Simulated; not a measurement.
# LiNbO3: rattled cells

This session takes LiNbO3 and sets out to compute energies and forces of randomly disturbed cells.

Method: DFT PBE, scalar-relativistic, plane waves, PAW.

2 further runs of the same task are left out: 2 set aside as unsound or not needed. Runs told in other sessions of the task aren't counted.

**1. The structure to begin with**

Symmetry: R3c, No. 161, trigonal system. Conventional cell: a = 5.190 Å, b = 5.190 Å, c = 14.017 Å, α = 90.00°, β = 90.00°, γ = 120.00°. Around Li (site symmetry 3) lie 6 O at 2.08 to 2.27 Å. Nb (site symmetry 3) is surrounded by 6 O at 1.88 to 2.16 Å. Around O (site symmetry 1) lie 2 Nb at 1.88 to 2.16 Å and 2 Li at 2.08 to 2.27 Å.

Coordinates:

```
Li Nb O
1.0
     2.59484    1.49813    4.67218
    -2.59484    1.49813    4.67218
     0.00000   -2.99627    4.67218
Li Nb O
2 2 6
Direct
  0.28163 0.28163 0.28163
  0.78163 0.78163 0.78163
  0.00042 0.00042 0.00042
  0.50042 0.50042 0.50042
  0.11059 0.35797 0.72107
  0.72107 0.11059 0.35797
  0.35797 0.72107 0.11059
  0.22107 0.85797 0.61059
  0.85797 0.61059 0.22107
  0.61059 0.22107 0.85797
```

It is the result of an earlier relaxation at this level (volume 10.90 Å³/atom; gap on the mesh: 3.57 eV).

**2. The reference cell**

Reference values: F = -12929.4810 eV; pressure 0.01 GPa; largest force 0.002 eV/Å; gap on the mesh 3.57 eV. It was computed beforehand with the settings of the runs below.

**3. Setting up rattled cells**

All atoms are moved at random with no net shift, in some cells together with a random strain.

**4. rms move = 0.085 Å**

input.yaml reads:

```yaml
crystal:
  lattice:
    - [2.4839508031, 1.4848392494, 4.6394767723]
    - [-2.5858945287, 1.4521895954, 4.7065635253]
    - [-0.0792472926, -3.0453499992, 4.7077532866]
  atoms:
    - { symbol: Li, position: [0.2984156851, 0.269323181, 0.2584231398] }
    - { symbol: Li, position: [0.780811659, 0.7988537204, 0.7721468653] }
    - { symbol: Nb, position: [-0.003771236, 0.0033255971, -0.0072136117] }
    - { symbol: Nb, position: [0.5013909135, 0.4823742424, 0.5041459451] }
    - { symbol: O, position: [0.1076078656, 0.3646665912, 0.7112582047] }
    - { symbol: O, position: [0.7223115694, 0.1045047962, 0.3625040852] }
    - { symbol: O, position: [0.3424784018, 0.7110327683, 0.1403797945] }
    - { symbol: O, position: [0.2169724491, 0.8781949894, 0.6063632209] }
    - { symbol: O, position: [0.8627644839, 0.6118105851, 0.2284745496] }
    - { symbol: O, position: [0.6143582083, 0.2192535287, 0.8668578063] }
basis:
  ecutwfc: 420
kpoints:
  mp_grid: { grid: [6, 6, 6] }
hamiltonian:
  xc: pbe
scf:
  occupations: { method: gaussian, width: 0.05 }
output:
  forces: true
  stress: true
  eigenvalues: true
```

The run is started by

```sh
$ dft run input.yaml --threads 2 --pin off --max-ram 5120MiB --backend cpu --events-out ev --progress --plain --runs-dir out
```

Standard output (excerpt; [...] marks lines left out):

```text
Warning: RAYON_NUM_THREADS=2 ignored (pool sized by the plan → 2); use --threads N
[...]
Pseudopotentials: kind: paw
Pseudopotential: Li, paw, valence charge 3, recommended cutoff 420 eV (normal), Li.paw
Pseudopotential: Nb, paw, valence charge 13, recommended cutoff 420 eV (normal), Nb.paw
Pseudopotential: O, paw, valence charge 6, recommended cutoff 420 eV (normal), O.paw
Functional definition: PBE
[...]
Crystal: 10 atoms, lattice volume = 107.176 Å³
Basis set: ecut = 420 eV, 2107 PW (Γ), exchange–correlation on 80×80×80 points (8 copies of the dense FFT grid, shifted against one another)
Bands: 44, of which v1, the nominal top of the filled ones, is band 34 counted from 1 (33 counted from 0)
Symmetry: 1 space group operations
Space group: P1 (ITA 1), of the structure as read, at distance tolerance 4.8e-5 Å
k-points: 112 of 216 (time reversal used)
[...]
SCF iter   1: F=—  HF=-12929.028314 eV  |F-HF|=—  |Δ(HF+E_count)|=         —  Δρ=2.17e-3  dr2=3.34e-3  ethr=1.77e-3  ⟨swp⟩=6.3  Hψ=19953  notcnv=0  defer=1
[...]
SCF iter   7: F=-12929.029780 eV  HF=-12929.029780 eV  |F-HF|=5.63e-8  |Δ(HF+E_count)|=   7.32e-8  Δρ=7.30e-6  dr2=6.15e-8  ethr=1.47e-10  ⟨swp⟩=7.0  Hψ=19940  notcnv=0
[...]
SCF converged after 7 iterations
Free energy (F): -12929.029780 eV
[...]
E sigma→0 (E₀):  -12929.029780 eV
Fermi energy:    8.749692 eV
[...]
--- Forces (eV/Å), atoms counted from 1 ---
  atom   1  Li    -0.25185389    -0.39961273     0.18213638
  atom   2  Li     0.34144954    -0.18867062    -0.07851436
  atom   3  Nb     0.73372097    -0.04711540     0.29676013
  atom   4  Nb    -1.22803665     1.39166762     0.83997966
  atom   5  O     -0.01797559    -0.41485975     0.72427622
  atom   6  O     -0.39531936     0.10518156     0.43334595
  atom   7  O      0.24686881     0.92869236     0.17878559
  atom   8  O      1.38875979    -0.42161502    -0.76703253
[...]
--- Stress (GPa, compression-positive) ---
        3.730745      -2.776927       5.648575
       -2.776926       0.006561       0.233912
        5.648578       0.233914      -0.991972
  P = ⅓ Tr σ = 0.9151 GPa (9.151 kbar)
--- Band table (eV; the first three rows and the last of 112) ---
[...]
```

Wall time 48 s (2 threads of Intel Xeon at 2.50GHz (Skylake/Cascade Lake), shared host); peak memory 0.66 GiB.

**5. Changing settings: basis.precision f64, eigensolver.kind davidson, accuracy medium, ecutwfc left out**

input.yaml, as its differences from that of step 4:

```diff
@@ -17,3 +17,3 @@
 basis:
-  ecutwfc: 420
+  precision: f64
 kpoints:
@@ -24,5 +24,7 @@
   occupations: { method: gaussian, width: 0.05 }
+  eigensolver: { kind: davidson }
 output:
   forces: true
+  eigenvalues: true
   stress: true
-  eigenvalues: true
+accuracy: medium
```

The run is started by

```sh
$ dft run input.yaml --threads 2 --pin off --max-ram 5120MiB --backend cpu --events-out ev --progress --plain --runs-dir out
```

Standard output:

```text
Warning: RAYON_NUM_THREADS=2 ignored (pool sized by the plan → 2); use --threads N
Engine: dft, x86_64-unknown-linux-gnu
[... 5 set-up lines as earlier in the session ...]
  parameter kappa = 0.804
  parameter beta = 0.06672455060314922
  exchange = pbe_x(kappa = kappa, mu = beta*pi^2/3)
  correlation = pbe_c(beta = beta)
Crystal: 10 atoms, lattice volume = 107.176 Å³
Basis set: ecut = 420 eV, 2107 PW (Γ), exchange–correlation on 80×80×80 points (8 copies of the dense FFT grid, shifted against one another)
Bands: 44, of which v1, the nominal top of the filled ones, is band 34 counted from 1 (33 counted from 0)
[... 2 set-up lines as earlier in the session ...]
k-points: 112 of 216 (time reversal used)
Non-local potential: Li, projectors of the file, l = 0: 3, l = 1: 2, l = 2: 1
Non-local potential: Nb, projectors of the file, l = 0: 3, l = 1: 2, l = 2: 2, l = 3: 1
Non-local potential: O, projectors of the file, l = 0: 2, l = 1: 2, l = 2: 1
PAW form: soft (Blöchl's): semilocal exchange-correlation on the pseudo side does not see the compensation charge
PAW one-centre angular grid: Li, 110 points (default); XC on 64 Gauss nodes
PAW one-centre angular grid: Nb, 590 points (default); XC on 64 Gauss nodes
PAW one-centre angular grid: O, 110 points (default); XC on 64 Gauss nodes
Initial density: superposition of atomic densities (neutral atoms: chi_scale 0, normalization atom), corrected by the library's trained network
Initial wavefunctions: pseudopotential atomic-orbital guess
Functional: x = pbe(κ = 0.804, μ = 0.2195149727645171), c = pbe(β = 0.06672455060314922)
SCF iter   1: F=—  HF=-12929.027353 eV  |F-HF|=—  |Δ(HF+E_count)|=         —  Δρ=2.20e-3  dr2=3.49e-3  ethr=1.77e-3  ⟨swp⟩=6.6  Hψ=22410  notcnv=0
preconditioner: auto → Resta (q_TF=auto, 2.529 Å⁻¹)  ε∞=5.7  [insulator: Δε(μ)=2.861 eV  Ē_g=11.443 eV  σ=0.050 eV  W_gap=1.00  n_scr=26 (ndim 8)  ℏωp=24.9 eV  f_vac=0.021  D(μ)=0.00/eV (n_scr^D=0)  ε∞_Penn≈5.7]
SCF iter   2: F=—  HF=-12929.029244 eV  |F-HF|=—  |Δ(HF+E_count)|=   1.89e-3  Δρ=1.18e-3  dr2=6.09e-4  ethr=5.13e-6  ⟨swp⟩=4.4  Hψ=13678  notcnv=0  defer=75
SCF iter   3: F=—  HF=-12929.029599 eV  |F-HF|=—  |Δ(HF+E_count)|=   3.55e-4  Δρ=5.50e-4  dr2=1.74e-4  ethr=8.95e-7  ⟨swp⟩=3.0  Hψ=9520  notcnv=0
automatic band count: iteration 3 solves 40 bands in place of 44: the levels show a gap, and the empty bands left out lie too high to hold charge; the band table lists the bands solved (type scf.n_extra_bands for more)
iter 4 solved again at ethr=2.46e-8 eV; its pass at ethr=2.56e-7 eV (dr2=1.67e-5 eV) is discarded
SCF iter   4: F=—  HF=-12929.029774 eV  |F-HF|=—  |Δ(HF+E_count)|=   1.75e-4  Δρ=1.08e-4  dr2=1.69e-5  ethr=2.46e-8  ⟨swp⟩=2.0  Hψ=18504  notcnv=0
SCF iter   5: F=—  HF=-12929.029779 eV  |F-HF|=—  |Δ(HF+E_count)|=   5.19e-6  Δρ=6.51e-5  dr2=4.07e-6  ethr=2.46e-8  ⟨swp⟩=3.0  Hψ=10147  notcnv=0
SCF iter   6: F=—  HF=-12929.029780 eV  |F-HF|=—  |Δ(HF+E_count)|=   6.94e-7  Δρ=2.99e-5  dr2=1.03e-6  ethr=5.99e-9  ⟨swp⟩=3.0  Hψ=10560  notcnv=0
SCF iter   7: F=-12929.029780 eV  HF=-12929.029780 eV  |F-HF|=1.56e-8  |Δ(HF+E_count)|=   3.47e-8  Δρ=8.72e-6  dr2=7.74e-8  ethr=1.51e-9  ⟨swp⟩=3.0  Hψ=8894  notcnv=0
SCF 1 converged in 7 iterations: F = -12929.029780 eV  dr2 = 7.74e-8
  Residual-converged pass: ⟨swp⟩=3.2  Hψ=11852  notcnv=0  max |occ|·‖R‖ = 6.6e-6 eV (tolerance 6.7e-6 eV)  dr2=7.06e-8  dr2_onsite=3.25e-9  max |Δocc| = 0.0e0
SCF converged after 7 iterations
Free energy (F): -12929.029780 eV
Harris-Foulkes:  -12929.029780 eV  (|F-HF|=1.56e-8)
Internal energy: -12929.029780 eV  (E = F + TS)
E sigma→0 (E₀):  -12929.029780 eV
Fermi energy:    8.749695 eV
--- Per-component energies (eV) ---
  E_band       = -530.791347
  E_kinetic    = 1883.783926
  E_local      = -4298.464907  (includes V_loc(G=0)·N_el)
  E_nonlocal   = 449.315307
  E_hartree    = 1452.770135
  E_xc         = -817.335634
  E_vxc        = -1020.845654  (∫ρ·V_xc dr)
  E_paw        = -7133.523499  (= ΣΔE_a)
  E_vpaw       = -450.134500  (= ΣTr[D̂ρ^β])
  E_aug_tail   = 0.014843  (compensation charges beyond the density's cutoff)
  E_ewald      = -4465.589952
  E_smearing   = -0.000000  (= −TS)
  E_closure    = -0.000000  (closes the sum)
  Σ components = -12929.029780   (vs F -12929.029780, Δ=0.00e0)
--- Forces (eV/Å), atoms counted from 1 ---
  atom   1  Li    -0.25189669    -0.39960547     0.18213499
  atom   2  Li     0.34146916    -0.18870281    -0.07851644
  atom   3  Nb     0.73373121    -0.04710813     0.29680173
  atom   4  Nb    -1.22803371     1.39165390     0.84003993
  atom   5  O     -0.01797671    -0.41487683     0.72426349
  atom   6  O     -0.39529188     0.10520874     0.43331917
  atom   7  O      0.24682008     0.92870973     0.17875223
  atom   8  O      1.38879752    -0.42159811    -0.76705689
  atom   9  O     -0.20631085    -0.71534911    -0.98023676
  atom  10  O     -0.61132657    -0.23831579    -0.82947447
  max |Σ_I F_I| component: 2.70e-5 eV/Å
--- Stress (GPa, compression-positive) ---
        3.730803      -2.776932       5.648574
       -2.776931       0.006679       0.233762
        5.648577       0.233764      -0.991869
  P = ⅓ Tr σ = 0.9152 GPa (9.152 kbar)
--- Band table (eV; the first three rows and the last of 112) ---
  k-point 0: bands = ["-47.2617", "-47.0270", "-35.6252", "-35.2215", "-23.5471", "-23.4153", "-23.3392", "-23.2721", "-23.1958", "-23.1246", "-9.9150", "-9.2601", "-8.9759", "-8.2667", "-8.0042", "-7.8985", "2.3769", "2.7359", "2.8346", "3.0160", "3.2243", "3.8820", "4.9404", "5.0980", "5.1935", "5.9007", "6.2741", "6.4343", "6.6441", "6.7163", "6.7779", "6.9037", "7.2321", "7.3118", "10.1789", "10.3438", "10.8306", "11.9749", "12.0726", "12.5436"]
  k-point 1: bands = ["-47.2616", "-47.0271", "-35.6252", "-35.2215", "-23.5388", "-23.4085", "-23.3342", "-23.2821", "-23.2029", "-23.1315", "-9.8137", "-9.1954", "-8.9212", "-8.3564", "-8.0955", "-7.9837", "2.4304", "2.8358", "3.0551", "3.1429", "3.4089", "3.9151", "4.7164", "4.7981", "5.0557", "5.8994", "6.0786", "6.3513", "6.5638", "6.6905", "6.8478", "6.9664", "7.1374", "7.2429", "10.3551", "10.4465", "10.8179", "12.0794", "12.1691", "12.4133"]
  k-point 2: bands = ["-47.2615", "-47.0271", "-35.6253", "-35.2215", "-23.5197", "-23.3928", "-23.3235", "-23.3047", "-23.2184", "-23.1467", "-9.5430", "-9.0300", "-8.7822", "-8.5894", "-8.3296", "-8.1815", "2.6835", "3.1065", "3.3454", "3.6455", "3.8133", "3.9434", "4.1888", "4.4819", "4.7789", "5.3457", "5.6751", "6.0240", "6.5154", "6.7090", "6.8448", "6.9759", "7.1176", "7.2596", "10.6409", "10.7675", "11.1614", "11.8221", "12.0521", "12.2823"]
  k-point 111: bands = ["-47.2614", "-47.0272", "-35.6252", "-35.2215", "-23.5065", "-23.3826", "-23.3204", "-23.3134", "-23.2274", "-23.1552", "-9.2963", "-9.0952", "-8.6493", "-8.6174", "-8.5737", "-8.3028", "3.3917", "3.4541", "3.6049", "3.7949", "3.8573", "3.9627", "4.4104", "4.4843", "4.5695", "4.7000", "5.0088", "5.1404", "6.5075", "6.5382", "6.8450", "6.9492", "7.0795", "7.1499", "11.4694", "11.4849", "11.6545", "11.7077", "11.8691", "12.0451"]
```

Wall time 75 s (2 threads of Intel Xeon at 2.50GHz (Skylake/Cascade Lake), shared host); peak memory 0.57 GiB.

```csv
run,ending,energy change,pressure (GPa),gap (eV),force (eV/Å),cycles,time
step 4,converged,0,0.9,2.86,2.04,7,48 s
variant,converged,0.0 meV/atom,0.9,2.86,2.04,7,75 s
```

Cost: 75 s against 48 s.

(Part 1 of 2 ends here.)
